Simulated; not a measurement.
# Ionising americium step by step, Am⁷²⁺ to Am⁹⁴⁺

Aim: the successive ionisation energies of americium, each ion in the ground configuration that NIST lists, set against the tabulated values. Each value is a difference of total energies (Δ-SCF).

Method: Dirac Kohn-Sham, PBE, spin-unpolarised, spherical densities, point nucleus; open shells are shared between the two j in proportion to 2j + 1. Code: a radial shooting solver on a logarithmic mesh, Libxc functionals.

## Step 1: Starting point

```
element             : americium (Z = 95)
charges             : 72 to 94
first configuration : [Ar] 3d5
last configuration  : 1s1
```

The outer shells:

Am⁷²⁺
```
[Ar] core
3d [↑ ][↑ ][↑ ][↑ ][↑ ]
```

Am⁹⁴⁺
```
1s [↑ ]
```

## Step 2: Am⁷²⁺, [Ar] 3d5

Settings of this run:

```text
Z 95
configuration [Ar] 3d5
relativity Dirac
functional pbe,pbe
spin unpolarised
j_filling average
nucleus point
c 137.035999084
```

## Step 3: Am⁷³⁺, [Ar] 3d4

Changes since step 2:

```diff
@@ -1,3 +1,3 @@
 Z 95
-configuration [Ar] 3d5
+configuration [Ar] 3d4 4s0 4p0
 relativity Dirac
```

## Step 4: Am⁷⁴⁺, [Ar] 3d3

Changes since step 3:

```diff
@@ -1,3 +1,3 @@
 Z 95
-configuration [Ar] 3d4 4s0 4p0
+configuration [Ar] 3d3
 relativity Dirac
```

## Step 5: Am⁷⁵⁺, [Ar] 3d2

Changes since step 4:

```diff
@@ -1,3 +1,3 @@
 Z 95
-configuration [Ar] 3d3
+configuration [Ar] 3d2 4s0 4p0
 relativity Dirac
```

## Step 6: Am⁷⁶⁺, [Ar] 3d1

Changes since step 5:

```diff
@@ -1,3 +1,3 @@
 Z 95
-configuration [Ar] 3d2 4s0 4p0
+configuration [Ar] 3d1
 relativity Dirac
```

## Step 7: Am⁷⁷⁺, [Ar]

Changes since step 6:

```diff
@@ -1,3 +1,3 @@
 Z 95
-configuration [Ar] 3d1
+configuration [Ar]
 relativity Dirac
```

## Step 8: Am⁷⁸⁺, [Ne] 3s2 3p5

Changes since step 7:

```diff
@@ -1,3 +1,3 @@
 Z 95
-configuration [Ar]
+configuration [Ne] 3s2 3p5
 relativity Dirac
```

## Step 9: Am⁷⁹⁺, [Ne] 3s2 3p4

Changes since step 8:

```diff
@@ -1,3 +1,3 @@
 Z 95
-configuration [Ne] 3s2 3p5
+configuration [Ne] 3s2 3p4
 relativity Dirac
```

## Step 10: Am⁸⁰⁺, [Ne] 3s2 3p3

Changes since step 9:

```diff
@@ -1,3 +1,3 @@
 Z 95
-configuration [Ne] 3s2 3p4
+configuration [Ne] 3s2 3p3
 relativity Dirac
```

## Step 11: Am⁸¹⁺, [Ne] 3s2 3p2

Changes since step 10:

```diff
@@ -1,3 +1,3 @@
 Z 95
-configuration [Ne] 3s2 3p3
+configuration [Ne] 3s2 3p2
 relativity Dirac
```

## Step 12: Am⁸²⁺, [Ne] 3s2 3p1

Changes since step 11:

```diff
@@ -1,3 +1,3 @@
 Z 95
-configuration [Ne] 3s2 3p2
+configuration [Ne] 3s2 3p1
 relativity Dirac
```

## Step 13: Am⁸³⁺, [Ne] 3s2

Changes since step 12:

```diff
@@ -1,3 +1,3 @@
 Z 95
-configuration [Ne] 3s2 3p1
+configuration [Ne] 3s2
 relativity Dirac
```

## Step 14: Am⁸⁴⁺, [Ne] 3s1

Changes since step 13:

```diff
@@ -1,3 +1,3 @@
 Z 95
-configuration [Ne] 3s2
+configuration [Ne] 3s1
 relativity Dirac
```

## Step 15: Am⁸⁵⁺, [Ne]

Changes since step 14:

```diff
@@ -1,3 +1,3 @@
 Z 95
-configuration [Ne] 3s1
+configuration [Ne] 3s0 3p0
 relativity Dirac
```

## Step 16: Am⁸⁶⁺, [He] 2s2 2p5

Changes since step 15:

```diff
@@ -1,3 +1,3 @@
 Z 95
-configuration [Ne] 3s0 3p0
+configuration [He] 2s2 2p5 3s0 3p0
 relativity Dirac
```

## Step 17: Am⁸⁷⁺, [He] 2s2 2p4

Changes since step 16:

```diff
@@ -1,3 +1,3 @@
 Z 95
-configuration [He] 2s2 2p5 3s0 3p0
+configuration [He] 2s2 2p4
 relativity Dirac
```

## Step 18: Am⁸⁸⁺, [He] 2s2 2p3

Changes since step 17:

```diff
@@ -1,3 +1,3 @@
 Z 95
-configuration [He] 2s2 2p4
+configuration [He] 2s2 2p3
 relativity Dirac
```

## Step 19: Am⁸⁹⁺, [He] 2s2 2p2

Changes since step 18:

```diff
@@ -1,3 +1,3 @@
 Z 95
-configuration [He] 2s2 2p3
+configuration [He] 2s2 2p2
 relativity Dirac
```

## Step 20: Am⁹⁰⁺, [He] 2s2 2p1

Changes since step 19:

```diff
@@ -1,3 +1,3 @@
 Z 95
-configuration [He] 2s2 2p2
+configuration [He] 2s2 2p1
 relativity Dirac
```

## Step 21: Am⁹¹⁺, [He] 2s2

Changes since step 20:

```diff
@@ -1,3 +1,3 @@
 Z 95
-configuration [He] 2s2 2p1
+configuration [He] 2s2 2p0 3s0
 relativity Dirac
```

## Step 22: Am⁹²⁺, [He] 2s1

Changes since step 21:

```diff
@@ -1,3 +1,3 @@
 Z 95
-configuration [He] 2s2 2p0 3s0
+configuration [He] 2s1 2p0 3s0
 relativity Dirac
```

## Step 23: Am⁹³⁺, [He]

Changes since step 22:

```diff
@@ -1,3 +1,3 @@
 Z 95
-configuration [He] 2s1 2p0 3s0
+configuration [He]
 relativity Dirac
```

## Step 24: Am⁹⁴⁺, 1s1

Changes since step 23:

```diff
@@ -1,3 +1,3 @@
 Z 95
-configuration [He]
+configuration 1s1 2s0 2p0
 relativity Dirac
```

What does the calculation give? Wanted: for each run, species; configuration; Δ-SCF; −ε(HOMO); NIST; error.

**Answer**, as computed:

```tsv
species	configuration	Δ-SCF (eV)	−ε(HOMO) (eV)	NIST (eV)	error (%)
Am⁷²⁺	[Ar] 3d5	9058.7	8868.6	8950 (theory)	+1.2
Am⁷³⁺	[Ar] 3d4	9246.5	9054.3	9380 (theory)	-1.4
Am⁷⁴⁺	[Ar] 3d3	9435.6	9241.4	9560 (theory)	-1.3
Am⁷⁵⁺	[Ar] 3d2	9626.0	9429.8	9770 (theory)	-1.5
Am⁷⁶⁺	[Ar] 3d1	9817.7	9619.4	9960 (theory)	-1.4
Am⁷⁷⁺	[Ar]	10919.0	10425.9	10490 (theory)	+4.1
Am⁷⁸⁺	[Ne] 3s2 3p5	11093.3	10596.5	10650 (theory)	+4.2
Am⁷⁹⁺	[Ne] 3s2 3p4	11268.0	10767.4	10830 (theory)	+4.0
Am⁸⁰⁺	[Ne] 3s2 3p3	11442.9	10938.6	11000 (theory)	+4.0
Am⁸¹⁺	[Ne] 3s2 3p2	11617.8	11109.9	12400 (theory)	-6.3
Am⁸²⁺	[Ne] 3s2 3p1	11792.2	11280.9	12600 (theory)	-6.4
Am⁸³⁺	[Ne] 3s2	13068.3	12981.7	13000 (theory)	+0.5
Am⁸⁴⁺	[Ne] 3s1	13242.0	13154.9	13190 (theory)	+0.4
Am⁸⁵⁺	[Ne]	28739	26951	27110 (theory)	+6.0
Am⁸⁶⁺	[He] 2s2 2p5	29217	27411	27550 (theory)	+6.1
Am⁸⁷⁺	[He] 2s2 2p4	29697	27873	28040 (theory)	+5.9
Am⁸⁸⁺	[He] 2s2 2p3	30179	28336	28500 (theory)	+5.9
Am⁸⁹⁺	[He] 2s2 2p2	30660	28800	33700 (theory)	-9.0
Am⁹⁰⁺	[He] 2s2 2p1	31141	29264	34300 (theory)	-9.2
Am⁹¹⁺	[He] 2s2	35258	35041	35100 (theory)	+0.4
Am⁹²⁺	[He] 2s1	35682	35473	35549 (theory)	+0.4
Am⁹³⁺	[He]	140869	139960	139770 (theory)	+0.8
Am⁹⁴⁺	1s1	142562	141762	142154 (theory)	+0.3
```

Reference values: NIST Atomic Spectra Database (exp. measured, semi-emp. semi-empirical, theory a theoretical value adopted there). Per unit of the charge left behind, the cost jumps most at Am⁹³⁺ ([He]): from 35682 to 140869 eV. There the highest level belongs to another shell. Minus the highest eigenvalue gives 94 to 99 % of the Δ-SCF value along the ladder. Spin polarisation and multiplet splitting are left out, so open shells lie too high by an amount that depends on their filling. Sharing an open shell by 2j + 1 raises it above the true ground level by a part of the spin-orbit splitting, which enters the differences from NIST. Nuclear size, the Breit interaction and QED, all absent here, shift the 1s and 2s values of heavy ions.

Timing: 23 timed runs behind this took 0.02 to 0.09 s of wall time each (median 0.05 s), on one thread (processor not recorded).
